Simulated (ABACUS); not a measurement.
# CrAuS2 (R3m) in ABACUS: reference runs

Aim: a first look at CrAuS2 with PBE, on the cell as given.

Everything below comes from runs of ABACUS 3.10.1. Logs are shortened: lines on timing, memory, paths and dates and some standing lists are left out, and cuts for length are marked.

### Step 1. The structure

The structure is trigonal, space group R3m (No. 160). Conventional cell: a = 3.482 Å, b = 3.482 Å, c = 21.463 Å, α = 90.00°, β = 90.00°, γ = 120.00°. Au (site symmetry 3m) is surrounded by 2 S at 2.31 Å. Cr (site symmetry 3m) is surrounded by 6 S at 2.37 to 2.38 Å. S (site symmetry 3m) has 1 Au at 2.31 Å and 3 Cr at 2.37 Å as nearest neighbours. S (site symmetry 3m) is surrounded by 1 Au at 2.31 Å and 3 Cr at 2.38 Å.

### Step 2. Single point, PBE, collinear spin, ferromagnetic start

The input, INPUT:

```
INPUT_PARAMETERS
suffix              CrAuS2
calculation         scf
basis_type          pw
pseudo_dir          ./
symmetry            1
dft_functional      pbe
ecutwfc             95
pseudo_rcut         10
nspin               2
nbands              30
ks_solver           dav
smearing_method     fd
smearing_sigma      0.00367493
scf_thr             1e-08
scf_nmax            100
mixing_type         broyden
mixing_beta         0.4
cal_force           1
cal_stress          1
kpar                4
```

The input, STRU:

```
ATOMIC_SPECIES
Au 196.9666 Au.upf
Cr 51.9961 Cr.upf
S 32.0600 S.upf

LATTICE_CONSTANT
1.8897261246

LATTICE_VECTORS
1.7411500000 1.0052534212 7.1543333333
-1.7411500000 1.0052534212 7.1543333333
0.0000000000 -2.0105068424 7.1543333333

ATOMIC_POSITIONS
Direct

Au
0.0
1
0.1673000000 0.1673000000 0.1673000000 1 1 1 mag 0

Cr
0.0
1
0.6667333333 0.6667333333 0.6667333333 1 1 1 mag 3

S
0.0
2
0.2747000000 0.2747000000 0.2747000000 1 1 1 mag 0
0.0597000000 0.0597000000 0.0597000000 1 1 1 mag 0
```

The input, KPT:

```
K_POINTS
0
Gamma
9 9 9 0 0 0
```

Potentials or basis: PseudoDojo NC SR 0.4.1 PBE standard, plane waves.

Launch:

```sh
> OMP_NUM_THREADS=1 mpirun -np 4 abacus > log
```

running log:

```text
ABACUS v3.10.1

               Atomic-orbital Based Ab-initio Computation at UStc

 ------------------------------------------------------------------------------------

 READING GENERAL INFORMATION
                           global_out_dir = OUT.CrAuS2/
                           global_in_card = INPUT
                               pseudo_dir = ./
                              orbital_dir =
                                    DSIZE = 4
                                    GSIZE = 1

 READING UNITCELL INFORMATION
                                    ntype = 3
                  lattice constant (Bohr) = 1.88973
              lattice constant (Angstrom) = 1

 READING ATOM TYPE 1
                               atom label = Au
                      L=0, number of zeta = 1
                      L=1, number of zeta = 1
                      L=2, number of zeta = 1
             number of atom for this type = 1
               magnetization of element 1 = 0

 READING ATOM TYPE 2
                               atom label = Cr
                      L=0, number of zeta = 1
                      L=1, number of zeta = 1
                      L=2, number of zeta = 1
             number of atom for this type = 1
               magnetization of element 2 = 3

 READING ATOM TYPE 3
                               atom label = S
                      L=0, number of zeta = 1
                      L=1, number of zeta = 1
                      L=2, number of zeta = 1
             number of atom for this type = 2
               magnetization of element 3 = 0

                        TOTAL ATOM NUMBER = 4
DIRECT COORDINATES
    atom                   x                   y                   z     mag                  vx                  vy                  vz
taud_Au1            0.1673000000        0.1673000000        0.1673000000  0.0000        0.0000000000        0.0000000000        0.0000000000
taud_Cr1            0.6667333333        0.6667333333        0.6667333333  3.0000        0.0000000000        0.0000000000        0.0000000000
taud_S1            0.2747000000        0.2747000000        0.2747000000  0.0000        0.0000000000        0.0000000000        0.0000000000
taud_S2            0.0597000000        0.0597000000        0.0597000000  0.0000        0.0000000000        0.0000000000        0.0000000000

                          Volume (Bohr^3) = 507.024
                             Volume (A^3) = 75.1332

 Lattice vectors: (Cartesian coordinate: in unit of a_0)
             +1.74115            +1.00525            +7.15433
             -1.74115            +1.00525            +7.15433
                   +0            -2.01051            +7.15433
 Reciprocal vectors: (Cartesian coordinate: in unit of 2 pi/a_0)
            +0.287167           +0.165796          +0.0465918
            -0.287167           +0.165796          +0.0465918
                   +0           -0.331591          +0.0465918
 The esolver type has been set to : ksdft_pw

                PAO radial cut off (Bohr) = 10

 Read in pseudopotential file is Au.upf
                     pseudopotential type = NC
          exchange-correlation functional = PBE
                 nonlocal core correction = 1
                        valence electrons = 19
                                     lmax = 3
                           number of zeta = 4
                     number of projectors = 7
                           L of projector = 0
                           L of projector = 0
                           L of projector = 1
                           L of projector = 1
                           L of projector = 2
                           L of projector = 2
                           L of projector = 3
                PAO radial cut off (Bohr) = 10

 Read in pseudopotential file is Cr.upf
                     pseudopotential type = NC
          exchange-correlation functional = PBE
                 nonlocal core correction = 1
                        valence electrons = 14
                                     lmax = 2
                           number of zeta = 4
                     number of projectors = 6
                           L of projector = 0
[... 5 lines left out ...]
                PAO radial cut off (Bohr) = 10

 Read in pseudopotential file is S.upf
                     pseudopotential type = NC
          exchange-correlation functional = PBE
                 nonlocal core correction = 1
                        valence electrons = 6
                                     lmax = 2
                           number of zeta = 2
                     number of projectors = 6
                           L of projector = 0
                           L of projector = 0
                           L of projector = 1
                           L of projector = 1
                           L of projector = 2
                           L of projector = 2
     initial pseudo atomic orbital number = 28
 The readin total magnetization is 3

 SETUP THE ELECTRONS NUMBER
            electron number of element Au = 19
      total electron number of element Au = 19
            electron number of element Cr = 14
      total electron number of element Cr = 14
[... 85 lines left out ...]
                                       S3 = 0
                                       S4 = 0
                                       S6 = 0
               POINT GROUP IN SPACE GROUP = C_3v

 SETUP K-POINTS
                                    nspin = 2
                   Input type of k points = Monkhorst-Pack(Gamma)
                                   nkstot = 729
                       right hand lattice = 1
(for reciprocal lattice: )
                             BRAVAIS TYPE = 7
                     BRAVAIS LATTICE NAME = 07. Rhombohedral (Trigonal) cell
                                    ibrav = 7
                       right hand lattice = 1
(for k-lattice: )
                             BRAVAIS TYPE = 7
                     BRAVAIS LATTICE NAME = 07. Rhombohedral (Trigonal) cell
                                    ibrav = 7
                       right hand lattice = 1
                        ROTATION MATRICES = 12
                               nkstot_ibz = 85
K-POINTS REDUCTION ACCORDING TO SYMMETRY
     IBZ    DIRECT_X    DIRECT_Y    DIRECT_Z  WEIGHT  ibz2bz
       1  0.00000000  0.00000000  0.00000000  0.0014       0
       2  0.11111111  0.00000000  0.00000000  0.0082       1
       3  0.22222222  0.00000000  0.00000000  0.0082       2
       4  0.33333333  0.00000000  0.00000000  0.0082       3
       5  0.44444444  0.00000000  0.00000000  0.0082       4
       6  0.11111111  0.11111111  0.00000000  0.0082      10
[... 22 lines left out ...]
      29  0.11111111  0.11111111  0.44444444  0.0082      94
      30 -0.11111111 -0.11111111  0.44444444  0.0082      95
[... 55 further k points ...]

                               nkstot now = 85
[... K-POINTS DIRECT COORDINATES: 85 rows ...]

           k-point number in this process = 22
       minimum distributed K point number = 21
[... stars of the k points ...]
                             nks(nspin=2) = 44
                          nkstot(nspin=2) = 170

[... K-POINTS CARTESIAN COORDINATES: 44 rows ...]

[... K-POINTS DIRECT COORDINATES: 44 rows ...]

 SETUP PLANE WAVES FOR WAVE FUNCTIONS
     energy cutoff for wavefunc (unit:Ry) = 95
              fft grid for wave functions = [ 90, 90, 90 ]
                    number of plane waves = 9825
                         number of sticks = 783

 PARALLEL PW FOR WAVE FUNCTIONS
     PROC   COLUMNS(POT)             PW
        1            783           9825
 --------------- sum -------------------
        1            783           9825

 SETUP NONLOCAL PSEUDOPOTENTIALS IN PLANE WAVE BASIS
 Au non-local projectors:
 projector 1 L=0
 projector 2 L=0
 projector 3 L=1
 projector 4 L=1
 projector 5 L=2
 projector 6 L=2
 projector 7 L=3
 Cr non-local projectors:
 projector 1 L=0
 projector 2 L=0
 projector 3 L=1
 projector 4 L=1
 projector 5 L=2
 projector 6 L=2
 S non-local projectors:
 projector 1 L=0
 projector 2 L=0
 projector 3 L=1
 projector 4 L=1
 projector 5 L=2
 projector 6 L=2
      TOTAL NUMBER OF NONLOCAL PROJECTORS = 79

 Init Non-Local PseudoPotential table :
 Init Non-Local-Pseudopotential done.

                                     npwx = 7939

 Make real space PAO into reciprocal space.
       max mesh points in Pseudopotential = 1001
     dq(describe PAO in reciprocal space) = 0.01
                                    max q = 1174

 number of pseudo atomic orbitals for Au is 4
WARNING: norm of atomic wavefunction # 4 of atomic type Au is 0.999951, renormalized

 number of pseudo atomic orbitals for Cr is 4
WARNING: norm of atomic wavefunction # 3 of atomic type Cr is 0.999954, renormalized
WARNING: norm of atomic wavefunction # 4 of atomic type Cr is 0.999517, renormalized

 number of pseudo atomic orbitals for S is 2
WARNING: norm of atomic wavefunction # 2 of atomic type S is 0.999996, renormalized

 -------------------------------------------
 SELF-CONSISTENT
 -------------------------------------------

                                 init_chg = atomic

 PW ALGORITHM --------------- ION=   1  ELEC=   1--------------------------------

          total magnetism (Bohr mag/cell) = 2.77391
       absolute magnetism (Bohr mag/cell) = 2.86756
                        nelec for spin up = 23.887
                      nelec for spin down = 21.113
[... 177 lines left out ...]
 Density error is 5.37974153103e-09
                          Error Threshold = 1.18732777206e-10
----------------------------------------------------------
     Energy           Rydberg                 eV
----------------------------------------------------------
 E_KohnSham     -518.7144928673      -7057.4727381758
 E_KS(sigma->0) -518.7144903229      -7057.4727035570
 E_Harris       -518.7140823992      -7057.4671534710
 E_band         -44.9843143475       -612.0429957485
 E_one_elec     -246.0472125465      -3347.6440676501
 E_Hartree      138.8362049670       1888.9634762465
 E_xc           -91.3619894095       -1243.0436365843
 E_Ewald        -320.1414907894      -4355.7484409503
 E_entropy(-TS) -0.0000050889        -0.0000692376
 E_descf        0.0000000000         0.0000000000
 E_exx          0.0000000000         0.0000000000
 E_Fermi        0.7845040913         10.6737257456
----------------------------------------------------------

 charge density convergence is achieved
 final etot is -7057.4727382 eV
 EFERMI = 10.673725746 eV

 STATE ENERGY(eV) AND OCCUPATIONS    NSPIN == 2
SPIN UP :
 1/22 kpoint (Cartesian) = 0.0000 0.0000 0.0000 (7901 pws)
       1       -94.5582     0.00137174
       2       -62.3603     0.00137174
       3       -46.2206     0.00137174
       4       -45.7614     0.00137174
       5       -45.7614     0.00137174
       6       -33.7736     0.00137174
[... 182 lines left out ...]
      29        18.1740    5.86910e-68
      30        18.2624    1.00308e-68

[... levels at 38 further k points ...]

------------------------------------------------------------------------------------------
 TOTAL-FORCE (eV/Angstrom)
------------------------------------------------------------------------------------------
                       Au1         0.0000000000         0.0000000000        -0.0441426946
                       Cr1         0.0000000000         0.0000000000         0.1321959540
                        S1         0.0000000000         0.0000000000        -0.0265959245
                        S2         0.0000000000         0.0000000000        -0.0614573348
------------------------------------------------------------------------------------------

----------------------------------------------------------------
 TOTAL-STRESS (KBAR)
----------------------------------------------------------------
        28.8012779385         0.0000000000        -0.0000000000
         0.0000000000        28.8012779385         0.0000000000
        -0.0000000000        -0.0000000000        15.5963821372
----------------------------------------------------------------
 TOTAL-PRESSURE: 24.399646 KBAR

 --------------------------------------------
 !FINAL_ETOT_IS -7057.4727381757993498 eV
 --------------------------------------------
```

Wall time 13 min (4 MPI ranks of INTEL XEON PLATINUM 8581C at 2.10GHz (Emerald Rapids), shared host); peak memory 2.2 GiB.

Results:

```yaml
Free_energy: -7057.4727 eV
Pressure: 2.4 GPa
Largest_force: 0.132 eV/Å
Band_gap_on_the_k_mesh: 0.45 eV, indirect (least direct gap 1.05 eV)
Net_moment: 3.00 μB per cell
Absolute_moment: 3.26 μB per cell
```

Forces on the atoms (eV/Å):
```
Au   0.000  0.000 -0.044
Cr   0.000  0.000  0.132
S    0.000  0.000 -0.027
S    0.000  0.000 -0.061
```

Stress tensor (GPa, compression positive):
```
2.88 0.00 0.00
0.00 2.88 0.00
0.00 0.00 1.56
```

Caveat: spin-orbit coupling is left out, which moves the levels of the heavy elements; an odd mesh through Γ misses points on the zone boundary, where band edges often lie; a cell with one magnetic atom can't hold antiferromagnetic order, which such compounds often take.
